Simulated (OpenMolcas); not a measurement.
# Tc³⁺ among point charges: CASSCF and CASPT2 levels and susceptibility

Aim: the splitting of the states of Tc³⁺ in the field of 6 point charges, its lowest levels with spin-orbit coupling and its magnetic susceptibility.

Program: OpenMolcas 26.06. Level of theory: state-averaged CASSCF and CASPT2, spin-orbit coupling by RASSI with atomic mean-field integrals. These are calculated values, not measurements, unless marked.

**1. The atom as given**

| Quantity | Value |
| --- | --- |
| Species | Tc³⁺ (technetium, Z = 43, 40 electrons) |
| Basis | ANO-RCC-VTZP [7s6p4d2f1g], 68 functions |
| Scalar Hamiltonian | DKH2, point nucleus |
| Inactive shells | 1s 2s 2p 3s 3p 3d 4s 4p |
| Active space | 4 electrons in 5 orbitals (4d) |
| Some configurations of this space | 4d4 |
| Orbitals | optimised for each spin and parity, averaged over all roots |

The outer shells:

4d4
```
4d [↑ ][↑ ][↑ ][↑ ][  ]
```

The ion sits among 6 point charges of -1 e arranged as a trigonal antiprism (D3d), 1.81 Å from the ion, with a polar angle of 66.8° against the regular 54.74°.

The work runs as a chain of OpenMolcas steps in one folder; each step below is one input file. Labels, J, g values, rates, χT and fits are worked out afterwards by a script from the matrices that RASSI stores. The input lists half of the charges; inversion (Group=XYZ) makes the rest.

**2. Basis and integrals**

Contents of a.inp:

```
&GATEWAY
Coord
1

Tc 0.0 0.0 0.0
Basis=ANO-RCC-VTZP
Group=XYZ
NoMove
AngMom=0.0 0.0 0.0
AMFI
XField
3 Angstrom 0
0.000000 1.663354 0.713690 -1.000000
1.440507 -0.831677 0.713690 -1.000000
1.440507 0.831677 -0.713690 -1.000000
&SEWARD
```

Output:

```text
Basis set label: TC.ANO-RCC...7S6P4D2F1G.

      Electronic valence basis set:
      ------------------
      Associated Effective Charge  43.000000 au
      Associated Actual Charge     43.000000 au
      Nuclear Model: Point charge

      Shell  nPrim  nBasis  Cartesian Spherical Contaminant
         s      21       7        X
         p      18       6        X
         d      13       4                 X
         f       6       2                 X
         g       4       1                 X
                  Relativistic Douglas-Kroll-Hess integrals:
                    - DKH order of Hamiltonian: 2
                    - DKH order of Properties : 0
                  Atomic mean-field integrals
```

**3. Reference wave functions, quintets of even parity, 5 roots**

Contents of a.inp:

```
&RASSCF
FileOrb=start.orb
Symmetry=1
Spin=5
nActEl=4 0 0
Inactive=9 9
Ras2=5 0
CIRoot=5 5 1
SDav=5
CIMx=300
Iter=120 100
PrWF=0.3
OrbListing=Nothing
MaxOrb=0
>>> COPY $Project.JobIph JOB001
```

start.orb holds the contracted functions of the basis, ordered by shell, or the orbitals of the step before.

Output, shortened:

```text
[...]
      Number of active orbitals                  5
[...]
      Spin quantum number                      2.0
[...]
      Active orbitals                            5   0
[...]
      Number of CSFs                             5
      Number of root(s) required                 5
[...]
      Convergence after  9 iterations
[...]
      Natural orbitals and occupation numbers for root  1
      sym 1:   1.000000   1.000000   1.000000   1.000000  -0.000000
      Natural orbitals and occupation numbers for root  2
      sym 1:   0.000000   1.000000   1.000000   1.000000   1.000000
      Natural orbitals and occupation numbers for root  3
      sym 1:   1.000000   1.000000   1.000000  -0.000000   1.000000
::    RASSCF root number  1 Total energy:  -4286.01583627
::    RASSCF root number  2 Total energy:  -4286.01583625
::    RASSCF root number  3 Total energy:  -4285.96153791
::    RASSCF root number  4 Total energy:  -4285.96153790
::    RASSCF root number  5 Total energy:  -4285.93886365
```

**4. CASSCF: triplets of even parity, 45 roots**

Contents of a.inp:

```
&RASSCF
FileOrb=start.orb
Symmetry=1
Spin=3
nActEl=4 0 0
Inactive=9 9
Ras2=5 0
CIRoot=45 45 1
SDav=45
CIMx=300
Iter=120 100
PrWF=0.3
OrbListing=Nothing
MaxOrb=0
>>> COPY $Project.JobIph JOB002
```

Output, shortened:

```text
[...]
      Number of active orbitals                  5
[...]
      Spin quantum number                      1.0
[...]
      Active orbitals                            5   0
[...]
      Number of CSFs                            45
      Number of root(s) required                45
[...]
      Convergence after  7 iterations
[...]
      Natural orbitals and occupation numbers for root  1
      sym 1:   0.045930   0.996791   1.914557   0.996791   0.045930
      Natural orbitals and occupation numbers for root  2
      sym 1:   0.052206   1.901160   0.983422   1.012993   0.050219
      Natural orbitals and occupation numbers for root  3
      sym 1:   0.067936   1.014216   0.982073   1.901055   0.034720
::    RASSCF root number  1 Total energy:  -4285.97086517
::    RASSCF root number  2 Total energy:  -4285.95984732
::    RASSCF root number  3 Total energy:  -4285.95984731
[...]
::    RASSCF root number 27 Total energy:  -4285.86096927
::    RASSCF root number 28 Total energy:  -4285.85815613
::    RASSCF root number 29 Total energy:  -4285.85083528
::    RASSCF root number 30 Total energy:  -4285.85083527
```

**5. CASSCF: singlets of even parity, 50 roots**

Contents of a.inp:

```
&RASSCF
FileOrb=start.orb
Symmetry=1
Spin=1
nActEl=4 0 0
Inactive=9 9
Ras2=5 0
CIRoot=50 50 1
SDav=50
CIMx=300
Iter=120 100
PrWF=0.3
OrbListing=Nothing
MaxOrb=0
>>> COPY $Project.JobIph JOB003
```

Output, shortened:

```text
[...]
      Number of active orbitals                  5
[...]
      Spin quantum number                      0.0
[...]
      Active orbitals                            5   0
[...]
      Number of CSFs                            50
      Number of root(s) required                50
[...]
      Convergence after  7 iterations
[...]
      Natural orbitals and occupation numbers for root  1
      sym 1:   0.040703   1.882970   0.077829   1.011762   0.986736
      Natural orbitals and occupation numbers for root  2
      sym 1:   0.062643   1.656394   0.070901   1.526825   0.683237
      Natural orbitals and occupation numbers for root  3
      sym 1:   0.089709   1.618129   0.089709   1.618125   0.584328
::    RASSCF root number  1 Total energy:  -4285.92403678
::    RASSCF root number  2 Total energy:  -4285.92403678
::    RASSCF root number  3 Total energy:  -4285.91991945
[...]
::    RASSCF root number 27 Total energy:  -4285.81780086
::    RASSCF root number 28 Total energy:  -4285.81346764
::    RASSCF root number 29 Total energy:  -4285.81346764
::    RASSCF root number 30 Total energy:  -4285.81043495
```

**6. RASSI: spin-orbit coupling between the states**

Contents of a.inp:

```
&RASSI
NrOfJobIphs=3 5 45 50
1 2 3 4 5
1 2 3 4 5 6 7 8 9 10 11 12 13 14 15 16 17 18 19 20 21 22 23 24 25 26 27
28 29 30 31 32 33 34 35 36 37 38 39 40 41 42 43 44 45
1 2 3 4 5 6 7 8 9 10 11 12 13 14 15 16 17 18 19 20 21 22 23 24 25 26 27
28 29 30 31 32 33 34 35 36 37 38 39 40 41 42 43 44 45 46 47 48 49 50
IphNames
JOB001
JOB002
JOB003
EJob
SpinOrbit
DIPRint=1.0
SOCoupling=1000.0
Subsets=2
Property=9
'ANGMOM' 1 'ANGMOM' 2 'ANGMOM' 3 'MLTPL  1' 1 'MLTPL  1' 2 'MLTPL  1' 3
'AMFI' 1 'AMFI' 2 'AMFI' 3
SOProperty=3
'ANGMOM' 1 'ANGMOM' 2 'ANGMOM' 3
```

Output:

```text
SPIN-FREE ENERGIES:
  (Shifted by EMIN (a.u.) =      -4286.0158362664)

 SF State       Relative EMIN(au)   Rel lowest level(eV)    D:o, cm**(-1)      L_eff

     1             0.0000000000        0.0000000000              0.0000         2.0
     2             0.0000000187        0.0000005099              0.0041         2.0
     6             0.0449710920        1.2237257532           9870.0138         4.0
     3             0.0542983560        1.4775335377          11917.1117         2.0
     4             0.0542983647        1.4775337736          11917.1136         2.0
     7             0.0559889446        1.5235367981          12288.1530         3.8
     8             0.0559889521        1.5235369998          12288.1546         3.8
     9             0.0753710973        2.0509520414          16542.0438         4.1
     5             0.0769726164        2.0945315952          16893.5366         2.0
    10             0.0806605432        2.1948851963          17702.9430         4.1
    11             0.0806605522        2.1948854400          17702.9450         4.1
    12             0.0861681401        2.3447545423          18911.7208         4.6
    13             0.0861681499        2.3447548085          18911.7229         4.6
    51             0.0917994859        2.4979912684          20147.6583         4.6
    52             0.0917994871        2.4979913000          20147.6586         4.6
    14             0.0920455464        2.5046869164          20201.6624         3.2
    15             0.0925557681        2.5185707556          20313.6431         4.0
    16             0.0925557758        2.5185709650          20313.6448         4.0
    53             0.0959168198        2.6100296315          21051.3087         5.4
    54             0.0964207221        2.6237415106          21161.9024         5.0
    55             0.0964207274        2.6237416545          21161.9036         5.0
    17             0.1028532094        2.7987784076          22573.6702         3.7
    18             0.1034523178        2.8150809787          22705.1593         3.5
    19             0.1041610733        2.8343671962          22860.7132         3.3
    20             0.1041610849        2.8343675123          22860.7157         3.3
    56             0.1167802209        3.1777516978          25630.2959         3.5
    21             0.1188115397        3.2330266959          26076.1189         4.0
    57             0.1225702252        3.3353057403          26901.0550         4.9
    58             0.1227321170        3.3397110398          26936.5861         4.9
    59             0.1227321254        3.3397112677          26936.5880         4.9
    22             0.1243793877        3.3845355603          27298.1203         2.9
    23             0.1243793896        3.3845356122          27298.1207         2.9
    60             0.1255090848        3.4152761851          27546.0601         5.7
    24             0.1289135143        3.5079154308          28293.2460         3.8
    25             0.1332853175        3.6268782567          29252.7459         4.5
    26             0.1332853277        3.6268785327          29252.7482         4.5
    27             0.1334584384        3.6315891153          29290.7416         3.0
    61             0.1366684868        3.7189389827          29995.2658         4.9
    62             0.1366684912        3.7189391009          29995.2667         4.9
    28             0.1428470826        3.8870671381          31351.3108         3.7
Eigenvalues of complex Hamiltonian:
   -----------------------------------
  (Shifted by EMIN (a.u.) =      -4286.0158362664)

 SO State       Relative EMIN(au)   Rel lowest level(eV)    D:o, cm**(-1)     J-value

     1            -0.0047755269        0.0000000000              0.0000         1.6
     2            -0.0047416317        0.0009223356              7.4391         1.6
     3            -0.0027287690        0.0556951191            449.2114         2.2
     4            -0.0027287688        0.0556951235            449.2115         2.2
     5            -0.0007960098        0.1082881757            873.4030         2.3
     6            -0.0007959914        0.1082886772            873.4071         2.3
     7             0.0009472315        0.1557241899           1256.0003         2.2
     8             0.0011687168        0.1617511097           1304.6107         2.2
     9             0.0028476577        0.2074374194           1673.0956         1.7
    10             0.0028476577        0.2074374191           1673.0956         1.7
    11             0.0433329445        1.3090981963          10558.5890         3.6
    12             0.0434066907        1.3111049332          10574.7744         3.5
    13             0.0434066909        1.3111049376          10574.7745         3.5
    14             0.0517348600        1.5377259632          12402.5963         2.0
    15             0.0517348612        1.5377259972          12402.5966         2.0
    16             0.0517653440        1.5385554753          12409.2868         2.3
    17             0.0528165945        1.5671614588          12640.0096         2.7
    18             0.0530095204        1.5724112406          12682.3519         2.7
    19             0.0530095268        1.5724114147          12682.3534         2.7
    20             0.0535717681        1.5877107804          12805.7511         2.7
    21             0.0535717685        1.5877107905          12805.7511         2.7
    22             0.0539511310        1.5980337703          12889.0116         2.5
    23             0.0541611414        1.6037484438          12935.1035         2.5
    24             0.0552855769        1.6343458935          13181.8886         3.0
    25             0.0552855773        1.6343459053          13181.8887         3.0
    26             0.0561037259        1.6566088630          13361.4516         2.4
    27             0.0563367413        1.6629495339          13412.5925         2.9
    28             0.0563367476        1.6629497058          13412.5939         2.9
    29             0.0564995753        1.6673804721          13448.3305         2.6
    30             0.0743013939        2.1517926349          17355.3780         3.3
    31             0.0743013939        2.1517926336          17355.3780         3.3
    32             0.0748002121        2.1653661702          17464.8560         3.4
    33             0.0752396554        2.1773240303          17561.3026         2.9
    34             0.0752396557        2.1773240396          17561.3027         2.9
    35             0.0759086821        2.1955291738          17708.1370         3.2
    36             0.0759086834        2.1955292089          17708.1373         3.2
    37             0.0760828914        2.2002696497          17746.3715         3.4
    38             0.0787557378        2.2730015069          18332.9935         4.2
    39             0.0788593112        2.2758198825          18355.7253         3.5
    40             0.0788593141        2.2758199621          18355.7259         3.5
    41             0.0797816322        2.3009175142          18558.1513         4.2
Weights of the five most important spin-orbit-free states for each spin-orbit state.

 SO State  Total energy (au)           Spin-free states, spin, and weights
 -------------------------------------------------------------------------------------------------------
    1        -0.004776       1 2.0  0.4924    2 2.0  0.4924    7 1.0  0.0030    8 1.0  0.0030    3 2.0  0.0018
    2        -0.004742       1 2.0  0.4931    2 2.0  0.4931    7 1.0  0.0028    8 1.0  0.0028    3 2.0  0.0017
    3        -0.002729       1 2.0  0.4971    2 2.0  0.4911    7 1.0  0.0042    4 2.0  0.0027   11 1.0  0.0009
    4        -0.002729       2 2.0  0.4971    1 2.0  0.4911    8 1.0  0.0042    3 2.0  0.0027   10 1.0  0.0009
    5        -0.000796       1 2.0  0.9858    2 2.0  0.0035    7 1.0  0.0031    6 1.0  0.0011    4 2.0  0.0011
    6        -0.000796       2 2.0  0.9858    1 2.0  0.0035    8 1.0  0.0031    6 1.0  0.0011    3 2.0  0.0011
    7         0.000947       2 2.0  0.4932    1 2.0  0.4932    6 1.0  0.0055    8 1.0  0.0012    7 1.0  0.0012
    8         0.001169       2 2.0  0.4961    1 2.0  0.4961    9 1.0  0.0013   24 1.0  0.0011    8 1.0  0.0009
    9         0.002848       2 2.0  0.4945    1 2.0  0.4938    6 1.0  0.0048    3 2.0  0.0011    4 2.0  0.0011
   10         0.002848       1 2.0  0.4945    2 2.0  0.4938    6 1.0  0.0048    4 2.0  0.0011    3 2.0  0.0011
   11         0.043333       6 1.0  0.8842    7 1.0  0.0358    8 1.0  0.0358   10 1.0  0.0074   11 1.0  0.0074
   12         0.043407       6 1.0  0.9196    7 1.0  0.0280    9 1.0  0.0218   11 1.0  0.0065    4 2.0  0.0053
```

These steps took 18 s in all on 1 thread, shared host.

Spin-free states, with their symmetry labels:

| state | degeneracy | E (cm-1) | free-ion L (%) |
| --- | --- | --- | --- |
| 5E | 2 | 0 | D (100) |
| 3A2 | 1 | 9870 | H (42) |
| 5E | 2 | 11917 | D (100) |
| 3E | 2 | 12288 | H (38) |
| 3A1 | 1 | 16542 | G (40) |
| 5A1 | 1 | 16894 | D (100) |
| 3E | 2 | 17703 | H (50) |
| 3E | 2 | 18912 | H (75) |
| 1E | 2 | 20148 | G (49) |
| 3A2 | 1 | 20202 | F (49) |
| 3E | 2 | 20314 | H (41) |
| 1A1 | 1 | 21051 | I (69) |
| 1E | 2 | 21162 | I (60) |
| 3A2 | 1 | 22574 | H (50) |
| 3A1 | 1 | 22705 | G (63) |
| 3E | 2 | 22861 | G (34) |
| 1A1 | 1 | 25630 | G (38) |
| 3A2 | 1 | 26076 | F (46) |
| 1A1 | 1 | 26901 | I (49) |
| 1E | 2 | 26937 | G (50) |
| 3E | 2 | 27298 | P (40) |
| 1A2 | 1 | 27546 | I (88) |
| 3A1 | 1 | 28293 | F (43) |
| 3E | 2 | 29253 | H (66) |

With spin-orbit coupling:

```
E (cm-1)  Degeneracy  Label  2S+1                g
     0.0           1     A1     5                 
     7.4           1     A2     5                 
   449.2           2      E     5   0.00 0.00 0.72
   873.4           2      E     5   0.00 0.00 3.18
    1256           1     A1     5                 
    1305           1     A2     5                 
    1673           2      E     5  0.00 0.00 10.95
   10559           1     A1     3                 
   10575           2      E     3   0.00 0.00 2.70
   12403           2      E     5   0.00 0.00 6.02
   12409           1     A1     5                 
   12640           1     A2     5                 
   12682           2      E     5   0.00 0.00 1.63
   12806           2      E     5   0.00 0.00 4.37
   12889           1     A1     5                 
   12935           1     A2     5                 
   13182           2      E     3   0.00 0.00 3.42
   13361           1     A1     5                 
   13413           2      E     3   0.00 0.00 0.06
   13448           1     A2     3                 
   17355           2      E     3   0.00 0.00 2.97
   17465           1     A2     3                 
   17561           2      E     5   0.00 0.00 4.87
   17708           2      E     5   0.00 0.00 2.58
```

The table of states holds 24 of 67 computed; the rest, higher up, is left out. Principal g values are given for doublets only; a zero marks a field direction without first-order Zeeman splitting.

Powder χT (cm³ K/mol): 0.26 at 2 K, 0.51 at 5 K, 0.65 at 10 K, 0.72 at 20 K, 0.82 at 50 K, 0.97 at 100 K, 1.11 at 150 K, 1.24 at 200 K, 1.35 at 250 K, 1.45 at 300 K.

Orbitals of the lowest block (energies include the constant potential of the surroundings):

| shell | space | energy (hartree) | mean occupation | ⟨r²⟩ (bohr²) |
| --- | --- | --- | --- | --- |
| 1s | inactive | -776.7486 | 2.000 | 0.00155 |
| 2s | inactive | -113.1896 | 2.000 | 0.0262 |
| 2p | inactive | -101.0570 | 6.000 | 0.0207 |
| 3s | inactive | -20.4607 | 2.000 | 0.195 |
| 3p | inactive | -16.3589 | 6.000 | 0.199 |
| 3d | inactive | -9.7025 | 10.000 | 0.189 |
| 4s | inactive | -2.6776 | 2.000 | 1.27 |
| 4p | inactive | -1.4310 | 6.000 | 1.54 |
| 4d | RAS2 |  | 4.000 | 2.79 |

(Continued in part 2 of 2.)
